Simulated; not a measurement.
**YSb: how the settings move a relaxation**

Question: which choices in the input matter for YSb?

The COD entry's cell or inner coordinates are ideal or old and differ from later refinements, so a difference from it is no clean test against experiment.

Method: reference: DFT, r2SCAN, PAW with the program's default frozen-core files, scalar-relativistic; relaxation of cell and atoms.

## 1. The structure to begin with

Symmetry: Fm-3m, No. 225, cubic system. The conventional cell has a = 6.190 Å, b = 6.190 Å, c = 6.190 Å, α = 90.00°, β = 90.00°, γ = 90.00°. Y (site symmetry m-3m) has 6 Sb at 3.10 Å as nearest neighbours. Sb (site symmetry m-3m) is surrounded by 6 Y at 3.10 Å.

Structure file:

```
CELL_PARAMETERS angstrom
0.00000 3.09500 3.09500
3.09500 0.00000 3.09500
3.09500 3.09500 0.00000
ATOMIC_POSITIONS crystal
Y 0.50000 0.50000 0.50000
Sb 0.00000 0.00000 0.00000
```

## 2. Baseline

input.yaml

```yaml
crystal:
  lattice:
    - [0.0, 3.095, 3.095]
    - [3.095, 0.0, 3.095]
    - [3.095, 3.095, 0.0]
  atoms:
    - { symbol: "Y", position: [0.5, 0.5, 0.5] }
    - { symbol: Sb, position: [0.0, 0.0, 0.0] }
kpoints:
  mp_grid: { grid: [12, 12, 12] }
scf:
  occupations: { method: fermi_dirac, width: 0.05 }
hamiltonian:
  xc: r2scan
  pseudopotentials: { kind: paw }
relax:
  f_tol: 0.002
  max_steps: 80
  cell: {}
output:
  forces: true
  stress: true
  write_density: true
  write_potential: true
  elf: true
  volumetric_format: npy
```

The run is started by

```console
$ dft run input.yaml --threads 1 --pin off --max-ram 2560MiB --backend cpu --events-out ev --progress --plain --runs-dir out
```

Excerpt of the output:

```text
[...]
Basis set: ecut = 500 eV, 1459 PW (Γ), exchange–correlation on 128×128×128 points (64 copies of the dense FFT grid, shifted against one another)
[...]
k-points: 72 of 1728
[...]
SCF iter   1: F=—  HF=-10361.644828 eV  |F-HF|=—  |Δ(HF+E_count)|=         —  Δρ=6.59e-3  dr2=4.78e-2  dr2_τ=7.04e-3  ethr=1.77e-3  ⟨swp⟩=5.8  Hψ=6282  notcnv=0
preconditioner: auto → Kerker (q_TF=auto, 2.378 Å⁻¹)  [metal: Δε(μ)=0.051 eV  Ē_g=7.035 eV  σ=0.050 eV  W_gap=0.24  n_scr=14 (ndim 8)  ℏωp=13.6 eV  f_vac=0.000  D(μ)=0.29/eV (n_scr^D=0)]
SCF iter   2: F=—  HF=-10361.674085 eV  |F-HF|=—  |Δ(HF+E_count)|=   2.93e-2  Δρ=4.29e-3  dr2=2.18e-2  dr2_τ=2.25e-4  ethr=1.84e-4  ⟨swp⟩=2.0  Hψ=2367  notcnv=0
[...]
relax step   1: F+E_penalty+E_count = -10361.66972932 eV  Δ(F+E_penalty+E_count) = +0.000e0 eV  max|allowed force component| = 6.758e-29 eV/Å  Δτ_max = 0.0000 Å  P = +0.597 GPa  Ω = 59.294 Å³  (7 SCF iters, dr2 threshold 1.00e-7 eV, accepted)
[...]
Basis set: ecut = 500 eV, 1471 PW (Γ), exchange–correlation on 128×128×128 points (64 copies of the dense FFT grid, shifted against one another)
[...]
relax step   2: F+E_penalty+E_count = -10361.66988115 eV  Δ(F+E_penalty+E_count) = -1.518e-4 eV  max|allowed force component| = 4.470e-29 eV/Å  Δτ_max = 0.0000 Å  P = -0.487 GPa  Ω = 60.314 Å³  energy of the carried Pulay correction = -1.526e-4 eV  (6 SCF iter
[...]
relax step   3: F+E_penalty+E_count = -10361.67066585 eV  Δ(F+E_penalty+E_count) = -7.847e-4 eV  max|allowed force component| = 1.630e-29 eV/Å  Δτ_max = 0.0000 Å  P = -0.006 GPa  Ω = 59.852 Å³  energy of the carried Pulay correction = -8.376e-5 eV  (5 SCF iter
Basis set: ecut = 500 eV, 1471 PW (Γ), exchange–correlation on 144×144×144 points (64 copies of the dense FFT grid, shifted against one another)
[...]
SCF iter   4: F=—  HF=-10361.670751 eV  |F-HF|=—  |Δ(HF+E_count)|=   2.33e-9  Δρ=5.81e-7  dr2=3.29e-10  dr2_τ=4.19e-11  ethr=9.09e-12  ⟨swp⟩=2.0  Hψ=1533  notcnv=0
SCF iter   5: F=-10361.670751 eV  HF=-10361.670751 eV  |F-HF|=1.82e-12  |Δ(HF+E_count)|=  1.82e-10  Δρ=1.33e-7  dr2=3.92e-12  dr2_τ=8.09e-13  ethr=1.00e-12  ⟨swp⟩=4.9  Hψ=6547  notcnv=0
[...]
relax step   4: F+E_penalty+E_count = -10361.67075058 eV  Δ(F+E_penalty+E_count) = -8.474e-5 eV  max|allowed force component| = 9.006e-30 eV/Å  Δτ_max = 0.0000 Å  P = -0.006 GPa  Ω = 59.852 Å³  stress off target by 5.89e-3 GPa  SCF on the basis re-selected at 
[...]
SCF converged after 5 iterations
Free energy (F): -10361.670751 eV
[...]
E sigma→0 (E₀):  -10361.669626 eV
[...]
Fermi energy:    10.018386 eV
[...]
  P = ⅓ Tr σ = -0.0059 GPa (-0.059 kbar)
[...]
--- Relaxed structure (3 steps of the walk, 3 accepted, 1 SCFs on fresh bases) ---
[...]
```

Wall time 45 s (1 thread of Arm Neoverse V1, shared host); peak memory 0.61 GiB.

## 3. Changing settings: occupations.method gaussian, occupations.width 0.025

input.yaml, as its differences from that of step 2:

```diff
@@ -11,3 +11,3 @@
 scf:
-  occupations: { method: fermi_dirac, width: 0.05 }
+  occupations: { method: gaussian, width: 0.025 }
 hamiltonian:
@@ -22,5 +22 @@
   stress: true
-  write_density: true
-  write_potential: true
-  elf: true
-  volumetric_format: npy
```

The run is started by

```console
$ dft run input.yaml --threads 1 --pin off --max-ram 2560MiB --backend cpu --events-out ev --progress --plain --runs-dir out
```

The program printed:

```text
Engine: dft
Pseudopotentials: kind: paw
Pseudopotential: Y, paw, valence charge 11, recommended cutoff 500 eV (meta_gga), Y.paw
Pseudopotential: Sb, paw, valence charge 15, recommended cutoff 500 eV (meta_gga), Sb.paw
Functional definition: r2SCAN
  parameter k0 = 0.174
  parameter k1 = 0.065
  parameter a1 = 4.9479
  exchange = r2scan_x(k0 = k0, k1 = k1, a1 = a1)
  correlation = r2scan_c
Crystal: 2 atoms, lattice volume = 59.294 Å³
Basis set: ecut = 500 eV, 1459 PW (Γ), exchange–correlation on 128×128×128 points (64 copies of the dense FFT grid, shifted against one another)
Bands: 17, of which v1, the nominal top of the filled ones, is band 13 counted from 1 (12 counted from 0)
Symmetry: 48 space group operations
Space group: Fm-3m (ITA 225), of the structure as read, at distance tolerance 3.9e-5 Å
k-points: 72 of 1728
Non-local potential: Y, projectors of the file, l = 0: 3, l = 1: 2, l = 2: 2, l = 3: 1
Non-local potential: Sb, projectors of the file, l = 0: 2, l = 1: 2, l = 2: 2, l = 3: 2
PAW form: soft (Blöchl's): semilocal exchange-correlation on the pseudo side does not see the compensation charge
PAW frozen core: Y, regenerated for the run's functional (the file was generated under x = pbe(κ = 0.804, μ = 0.2195149727645171), c = pbe(β = 0.06672455060314922))
PAW frozen core: Sb, regenerated for the run's functional (the file was generated under x = pbe(κ = 0.804, μ = 0.2195149727645171), c = pbe(β = 0.06672455060314922))
PAW one-centre angular grid: Y, 590 points (default); XC on 160 Gauss nodes
PAW one-centre angular grid: Sb, 590 points (default); XC on 160 Gauss nodes
Initial density: superposition of atomic densities (neutral atoms: chi_scale 0, normalization atom), corrected by the library's trained network
Initial wavefunctions: pseudopotential atomic-orbital guess
Functional: x = r2scan, c = r2scan; τ floored in thin density (d = 2e-4 eV/Å³)
SCF iter   1: F=—  HF=-10361.643447 eV  |F-HF|=—  |Δ(HF+E_count)|=         —  Δρ=6.65e-3  dr2=4.89e-2  dr2_τ=7.07e-3  ethr=1.77e-3  ⟨swp⟩=5.9  Hψ=6363  notcnv=0
preconditioner: auto → none  [insulator: Δε(μ)=0.051 eV  Ē_g=7.035 eV  σ=0.025 eV  W_gap=0.85  n_scr=14 (ndim 8)  ℏωp=13.6 eV  f_vac=0.000  D(μ)=0.39/eV (n_scr^D=0)  ε∞_Penn≈4.8]
SCF iter   2: F=—  HF=-10361.667537 eV  |F-HF|=—  |Δ(HF+E_count)|=   2.41e-2  Δρ=2.53e-3  dr2=2.20e-3  dr2_τ=1.29e-3  ethr=1.88e-4  ⟨swp⟩=3.5  Hψ=2827  notcnv=0  defer=1
SCF iter   3: F=—  HF=-10361.667940 eV  |F-HF|=—  |Δ(HF+E_count)|=   4.04e-4  Δρ=1.49e-3  dr2=6.27e-4  dr2_τ=2.71e-5  ethr=8.47e-6  ⟨swp⟩=2.0  Hψ=2357  notcnv=0  defer=1
SCF iter   4: F=—  HF=-10361.668294 eV  |F-HF|=—  |Δ(HF+E_count)|=   3.54e-4  Δρ=3.26e-4  dr2=4.18e-5  dr2_τ=2.38e-6  ethr=2.41e-6  ⟨swp⟩=2.0  Hψ=1513  notcnv=0  defer=1
SCF iter   5: F=—  HF=-10361.668297 eV  |F-HF|=—  |Δ(HF+E_count)|=   2.66e-6  Δρ=6.12e-5  dr2=4.35e-6  dr2_τ=1.05e-7  ethr=1.61e-7  ⟨swp⟩=2.0  Hψ=2052  notcnv=0  defer=1
SCF iter   6: F=—  HF=-10361.668297 eV  |F-HF|=—  |Δ(HF+E_count)|=   2.22e-7  Δρ=2.76e-5  dr2=6.53e-7  dr2_τ=1.65e-8  ethr=1.67e-8  ⟨swp⟩=2.0  Hψ=1534  notcnv=0  defer=1
SCF iter   7: F=-10361.668297 eV  HF=-10361.668297 eV  |F-HF|=5.14e-9  |Δ(HF+E_count)|=   8.62e-9  Δρ=4.89e-6  dr2=2.21e-8  dr2_τ=2.23e-10  ethr=3.85e-10  ⟨swp⟩=5.0  Hψ=4032  notcnv=0
SCF 1 converged in 7 iterations: F = -10361.668297 eV  dr2 = 2.21e-8
relax step   1: F+E_penalty+E_count = -10361.66829656 eV  Δ(F+E_penalty+E_count) = +0.000e0 eV  max|allowed force component| = 8.388e-29 eV/Å  Δτ_max = 0.0000 Å  P = +0.615 GPa  Ω = 59.294 Å³  (7 SCF iters, dr2 threshold 1.00e-7 eV, accepted)
Crystal: 2 atoms, lattice volume = 60.345 Å³
Basis set: ecut = 500 eV, 1471 PW (Γ), exchange–correlation on 128×128×128 points (64 copies of the dense FFT grid, shifted against one another)
Initial density: handed on by an earlier stage of this run
Initial wavefunctions: those handed on with the density
iter 1 solved again at ethr=2.12e-6 eV; its pass at ethr=3.10e-3 eV (dr2=5.50e-4 eV) is discarded
SCF iter   1: F=—  HF=-10361.662854 eV  |F-HF|=—  |Δ(HF+E_count)|=         —  Δρ=7.65e-4  dr2=8.62e-4  dr2_τ=3.27e-3  ethr=2.12e-6  ⟨swp⟩=2.0  Hψ=8268  notcnv=0
automatic band count: iteration 1 solves 16 bands in place of 17: the levels show a gap, and the empty bands left out lie too high to hold charge; the band table lists the bands solved (type scf.n_extra_bands for more)
eigensolver tolerance schedule calibrated: the retry pair's looser diagonalisation under-reported the residual by θ = 0.36 (0.11/decade); ethr = c·dr2/N_el runs at the constant in force after the calibration composes with the one it found (an armed cap, an earlier calibration), c = 7.7e-2
preconditioner: auto → none  [insulator: Δε(μ)=0.058 eV  Ē_g=6.485 eV  σ=0.025 eV  W_gap=0.90  n_scr=14 (ndim 8)  ℏωp=13.5 eV  f_vac=0.000  D(μ)=0.20/eV (n_scr^D=0)  ε∞_Penn≈5.3]
SCF iter   2: F=—  HF=-10361.668469 eV  |F-HF|=—  |Δ(HF+E_count)|=   5.61e-3  Δρ=3.12e-4  dr2=8.41e-5  dr2_τ=2.02e-5  ethr=2.12e-6  ⟨swp⟩=2.0  Hψ=2304  notcnv=0
SCF iter   3: F=—  HF=-10361.668465 eV  |F-HF|=—  |Δ(HF+E_count)|=   3.80e-6  Δρ=1.48e-4  dr2=9.15e-6  dr2_τ=4.82e-7  ethr=2.48e-7  ⟨swp⟩=3.0  Hψ=2007  notcnv=0
SCF iter   4: F=—  HF=-10361.668474 eV  |F-HF|=—  |Δ(HF+E_count)|=   9.49e-6  Δρ=2.64e-5  dr2=4.12e-7  dr2_τ=1.19e-7  ethr=2.70e-8  ⟨swp⟩=2.0  Hψ=1438  notcnv=0
SCF iter   5: F=-10361.668474 eV  HF=-10361.668474 eV  |F-HF|=1.93e-8  |Δ(HF+E_count)|=   5.22e-9  Δρ=6.50e-6  dr2=1.86e-8  dr2_τ=1.51e-9  ethr=5.90e-10  ⟨swp⟩=4.8  Hψ=3963  notcnv=0
SCF 2 converged in 5 iterations: F = -10361.668474 eV  dr2 = 1.86e-8
relax step   2: F+E_penalty+E_count = -10361.66847431 eV  Δ(F+E_penalty+E_count) = -1.777e-4 eV  max|allowed force component| = 9.088e-30 eV/Å  Δτ_max = 0.0000 Å  P = -0.499 GPa  Ω = 60.345 Å³  energy of the carried Pulay correction = -1.572e-4 eV  (5 SCF iters, dr2 threshold 2.00e-7 eV, accepted)
Crystal: 2 atoms, lattice volume = 59.869 Å³
iter 1 solved again at ethr=4.01e-7 eV; its pass at ethr=3.10e-3 eV (dr2=1.04e-4 eV) is discarded
SCF iter   1: F=—  HF=-10361.668162 eV  |F-HF|=—  |Δ(HF+E_count)|=         —  Δρ=3.43e-4  dr2=1.74e-4  dr2_τ=6.57e-4  ethr=4.01e-7  ⟨swp⟩=2.1  Hψ=7822  notcnv=0
automatic band count: iteration 1 solves 16 bands in place of 17: the levels show a gap, and the empty bands left out lie too high to hold charge; the band table lists the bands solved (type scf.n_extra_bands for more)
eigensolver tolerance schedule calibrated: the retry pair's looser diagonalisation under-reported the residual by θ = 0.40 (0.10/decade); ethr = c·dr2/N_el runs at the constant in force after the calibration composes with the one it found (an armed cap, an earlier calibration), c = 9.5e-2
preconditioner: auto → none  [insulator: Δε(μ)=0.045 eV  Ē_g=6.496 eV  σ=0.025 eV  W_gap=0.79  n_scr=14 (ndim 8)  ℏωp=13.6 eV  f_vac=0.000  D(μ)=0.47/eV (n_scr^D=0)  ε∞_Penn≈5.4]
SCF iter   2: F=—  HF=-10361.669297 eV  |F-HF|=—  |Δ(HF+E_count)|=   1.13e-3  Δρ=1.55e-4  dr2=2.25e-5  dr2_τ=4.61e-6  ethr=4.01e-7  ⟨swp⟩=2.0  Hψ=2288  notcnv=0
SCF iter   3: F=—  HF=-10361.669295 eV  |F-HF|=—  |Δ(HF+E_count)|=   1.86e-6  Δρ=7.39e-5  dr2=2.45e-6  dr2_τ=1.19e-7  ethr=8.18e-8  ⟨swp⟩=2.0  Hψ=1458  notcnv=0
SCF iter   4: F=-10361.669297 eV  HF=-10361.669297 eV  |F-HF|=1.66e-8  |Δ(HF+E_count)|=   2.28e-6  Δρ=1.30e-5  dr2=6.87e-8  dr2_τ=3.02e-8  ethr=7.28e-10  ⟨swp⟩=3.0  Hψ=4746  notcnv=0
SCF 3 converged in 4 iterations: F = -10361.669297 eV  dr2 = 6.87e-8
relax step   3: F+E_penalty+E_count = -10361.66929714 eV  Δ(F+E_penalty+E_count) = -8.228e-4 eV  max|allowed force component| = 8.250e-30 eV/Å  Δτ_max = 0.0000 Å  P = -0.005 GPa  Ω = 59.869 Å³  energy of the carried Pulay correction = -8.647e-5 eV  (4 SCF iters, dr2 threshold 2.00e-7 eV, accepted)
Basis set: ecut = 500 eV, 1471 PW (Γ), exchange–correlation on 144×144×144 points (64 copies of the dense FFT grid, shifted against one another)
Initial wavefunctions: pseudopotential atomic-orbital guess (no wavefunctions were taken with the density)
iter 1 solved again at ethr=1.95e-7 eV; its pass at ethr=3.10e-3 eV (dr2=5.08e-5 eV) is discarded
SCF iter   1: F=—  HF=-10361.669386 eV  |F-HF|=—  |Δ(HF+E_count)|=         —  Δρ=1.67e-5  dr2=7.04e-8  dr2_τ=1.73e-7  ethr=1.95e-7  ⟨swp⟩=3.8  Hψ=9698  notcnv=0
preconditioner: auto → none  [insulator: Δε(μ)=0.053 eV  Ē_g=6.843 eV  σ=0.025 eV  W_gap=0.86  n_scr=14 (ndim 8)  ℏωp=13.6 eV  f_vac=0.000  D(μ)=0.36/eV (n_scr^D=0)  ε∞_Penn≈4.9]
SCF iter   2: F=—  HF=-10361.669386 eV  |F-HF|=—  |Δ(HF+E_count)|=   4.82e-7  Δρ=7.30e-6  dr2=1.49e-8  dr2_τ=7.31e-9  ethr=2.71e-10  ⟨swp⟩=2.2  Hψ=2174  notcnv=0
SCF iter   3: F=—  HF=-10361.669386 eV  |F-HF|=—  |Δ(HF+E_count)|=   1.10e-8  Δρ=3.33e-6  dr2=1.58e-9  dr2_τ=1.53e-9  ethr=5.74e-11  ⟨swp⟩=2.1  Hψ=1537  notcnv=0
SCF iter   4: F=—  HF=-10361.669386 eV  |F-HF|=—  |Δ(HF+E_count)|=   4.10e-9  Δρ=7.03e-7  dr2=6.01e-11  dr2_τ=7.43e-11  ethr=6.07e-12  ⟨swp⟩=2.0  Hψ=2158  notcnv=0
SCF iter   5: F=-10361.669386 eV  HF=-10361.669386 eV  |F-HF|=0.00e0  |Δ(HF+E_count)|=  2.11e-10  Δρ=9.04e-8  dr2=1.49e-12  dr2_τ=7.58e-13  ethr=1.00e-12  ⟨swp⟩=6.0  Hψ=5107  notcnv=0
SCF 4 converged in 5 iterations: F = -10361.669386 eV  dr2 = 1.49e-12
relax step   4: F+E_penalty+E_count = -10361.66938599 eV  Δ(F+E_penalty+E_count) = -8.885e-5 eV  max|allowed force component| = 7.724e-30 eV/Å  Δτ_max = 0.0000 Å  P = -0.005 GPa  Ω = 59.869 Å³  stress off target by 4.60e-3 GPa  SCF on the basis re-selected at this cell (its energy is not comparable with the rows above)  (5 SCF iters)
basis re-selected at this cell: Δ(F+E_penalty+E_count) = -8.885e-5 eV, ΔP = +0.001 GPa vs the last step (what re-selecting the basis moved, of the pressure what is left beyond the Pulay correction that the steps carried, after the strain that the cell walked since its last selection, with what the two solves' SCF thresholds leave and, on support functions, any second-order correction that the steps lacked; it is no measure of the basis error at this ecutwfc). The dense FFT grid was sized anew with the basis: this SCF ran on 36×36×36 points, the steps before it on 32×32×32, so part of this shift can come from that change (see relax.cell in the input reference). This SCF's stress stands 4.60e-3 GPa from its target on what of the cell is left free (relax.cell.stress_tol is 5.00e-2 GPa) and its largest allowed force component is 7.72e-30 eV/Å (relax.f_tol is 2.00e-3 eV/Å): within both
SCF converged after 5 iterations
Free energy (F): -10361.669386 eV
Harris-Foulkes:  -10361.669386 eV  (|F-HF|=0.00e0)
Internal energy: -10361.669272 eV  (E = F + TS)
E sigma→0 (E₀):  -10361.669329 eV
Entropy (-TS):   -0.000114 eV (-0.057 meV/atom)
Fermi energy:    10.038842 eV
--- Per-component energies (eV) ---
  E_band       = -292.418774
  E_kinetic    = 511.993823
  E_local      = -2228.096382  (includes V_loc(G=0)·N_el)
  E_nonlocal   = 413.540497
  E_hartree    = 938.464258
  E_xc         = -296.496268
  E_vxc        = -325.977225  (∫ρ·V_xc dr)
  E_paw        = -7445.264662  (= ΣΔE_a)
  E_vpaw       = -559.670700  (= ΣTr[D̂ρ^β])
  E_aug_tail   = 0.000003  (compensation charges beyond the density's cutoff)
  E_vtau       = 18.862710  (kinetic-family band-sum trace: ∫τ·v_τ [+ j·A + Jᵃ·Aᵃ] dr)
  E_ewald      = -2256.162624
  E_core_change = 0.352084  (= ΣΔE_core)
  E_smearing   = -0.000114  (= −TS)
  E_closure    = 0.000000  (closes the sum)
  Σ components = -10361.669386   (vs F -10361.669386, Δ=0.00e0)
--- Forces (eV/Å), atoms counted from 1 ---
  atom   1  Y      0.00000000    -0.00000000    -0.00000000
  atom   2  Sb    -0.00000000     0.00000000    -0.00000000
  max |Σ_I F_I| component: 1.40e-29 eV/Å
--- Stress (GPa, compression-positive) ---
       -0.004602      -0.000000      -0.000000
       -0.000000      -0.004602      -0.000000
       -0.000000      -0.000000      -0.004602
  P = ⅓ Tr σ = -0.0046 GPa (-0.046 kbar)
--- Relaxed structure (3 steps of the walk, 3 accepted, 1 SCFs on fresh bases) ---
  F+E_penalty+E_count = -10361.66938599 eV   max|allowed force component| = 7.724e-30 eV/Å   (the final SCF, on the basis selected at the relaxed cell)
  cell:  # Å, volume = 59.8695 Å³
    - [1.2483661480594195e-33, 3.104977593333725, 3.104977593333725]
    - [3.104977593333725, 4.84060343125081e-34, 3.104977593333725]
    - [3.104977593333725, 3.104977593333725, 6.623983642764267e-34]
  atoms:
    - { symbol: Y, position: [0.5, 0.5, 0.5] }
    - { symbol: Sb, position: [-1.1408308771267543e-34, 1.0889749281664085e-34, 4.667035406422615e-35] }
```

It took 37 s on 1 thread of Arm Neoverse V1, shared host; peak memory 0.6 GiB.

Changing the smearing leaves the energy as it was (+0.1 meV/atom).

## 4. Side by side

```tsv
run	ending	energy change	pressure (GPa)	gap (eV)	force (eV/Å)	cycles	time
reference	converged	0	0.0	0.00	0.00	23	45 s
1: occupations.method gaussian, occupations.width 0.025	converged	+0.1 meV/atom (σ→0)	0.0	0.00	0.00	-	37 s
```

Times don't compare one to one where runs were asked for different outputs or read a saved state (see the inputs); cycles may leave out searches for a lower state.

**Reading.** Changing the smearing leaves the energy as it was (+0.1 meV/atom).
